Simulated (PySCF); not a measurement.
**propyl acetate (C5H10O2): NMR shifts**

What NMR shifts should propyl acetate (C5H10O2) (`CCCOC(C)=O`) show?

Computed with PySCF 2.14.0, with density-fitted response routines of our own, on a single molecule in the gas phase. Atoms count from 0, in the outputs and in this text.

## (1) The starting structure

17 atoms, charge 0, multiplicity 1; geometry from: GFN2-xTB.

Bonds of the start (Å): C0–C1 1.52, C1–C2 1.53, C2–O3 1.43, O3–C4 1.34, C4–C5 1.51, C4–O6 1.20, C0–H7 1.09, C0–H8 1.09, C0–H9 1.09, C1–H10 1.09, C1–H11 1.09, C2–H12 1.09, C2–H13 1.10, C5–H14 1.09, C5–H15 1.09, C5–H16 1.09.

## (2) Nuclear shieldings: PBE0/pcSseg-1

What the job is given:

```
{"job": {"kind": "nmr", "xc": "PBE0", "basis": "pcSseg-1"}, "charge": 0, "multiplicity": 1}
C     -2.751582    -0.354497    -0.002461
C     -1.267582    -0.641058     0.181337
C     -0.502837     0.624838     0.560771
O      0.881218     0.354968     0.783150
C      1.681930     0.331566    -0.288403
C      3.105416     0.049553     0.117238
O      1.308337     0.531668    -1.413199
H     -2.903767     0.377713    -0.791785
H     -3.277992    -1.265980    -0.272820
H     -3.184425     0.033957     0.916636
H     -1.124608    -1.389387     0.963994
H     -0.849878    -1.034393    -0.747188
H     -0.870106     1.035529     1.503948
H     -0.598941     1.372884    -0.233640
H      3.675222    -0.276101    -0.747367
H      3.544982     0.964454     0.509412
H      3.127614    -0.703685     0.898851
```

With the program's defaults for keys left out, this is: GIAO PBE0/pcSseg-1 NMR shielding, non-relativistic, gas phase.

Started as:

```bash
> OMP_NUM_THREADS=1 python probes_run.py task.json out
```

One launch serves the whole session: the jobs run in the order shown.

Predict these results of the whole session: 13C shifts against TMS (PBE0/pcSseg-1); 1H shifts against TMS (PBE0/pcSseg-1, means over atoms taken as alike); 17O shifts against H2O (PBE0/pcSseg-1).

As calculated:

| quantity | value |
| --- | --- |
| 13C shifts against TMS (PBE0/pcSseg-1) | 176.3, 69.2, 26.0, 23.4, 11.2 ppm |
| 1H shifts against TMS (PBE0/pcSseg-1, means over atoms taken as alike) | 4.14, 2.07, 1.70, 0.91 ppm |
| 17O shifts against H2O (PBE0/pcSseg-1) | 441.3, 217.6 ppm |
| measured, and computed on the same scale | C2 δ 66.2, 69.2; C1 δ 22.4, 26.0; C0 δ 10.5, 11.2; H12 δ 4.02, 4.14; H10 δ 1.65, 1.70; H7 δ 0.95, 0.91 ppm |

The most deshielded carbon is C4 (ester carbonyl carbon), at 176.3 ppm: it is a carbonyl in resonance with an O or N lone pair, the region of acids, esters and amides. The most deshielded hydrogen is H12, H13 (mean) (hydrogen on an sp3 CH2 bonded to O), at 4.14 ppm: its carbon carries O, which withdraws density. At PBE0/pcSseg-1: The largest span, 697 ppm, is at O6, where the paramagnetic term is -511 ppm. Against the measured 13C shifts the unscaled results are off by 2.5 ppm on average (signed mean +2.5, 3 signals). 3 measured 1H shifts can be compared: mean absolute error 0.07 ppm, mean signed error +0.04 ppm. Vibration, temperature and solvent are missing from the calculation, and it holds one conformer, so part of the miss against the measured shifts is not the functional's.

**Sources of the measured values.**

Pretsch, Buehlmann, Badertscher, Structure Determination of Organic Compounds, 4th ed. (2009) reports, for a solution: 13C shift of C2 against TMS 66.2 ppm; 13C shift of C1 against TMS 22.4 ppm; 13C shift of C0 against TMS 10.5 ppm; 1H shift of H12, H13 against TMS 4.02 ppm; 1H shift of H10, H11 against TMS 1.65 ppm; 1H shift of H7, H8, H9 against TMS 0.95 ppm.

Timing: the PBE0/pcSseg-1 NMR shielding run behind this (17 atoms in its input) took 26 s of wall time on one thread of Intel Xeon at 2.3 GHz, with a peak memory of 1 GiB. The host was shared with other jobs.
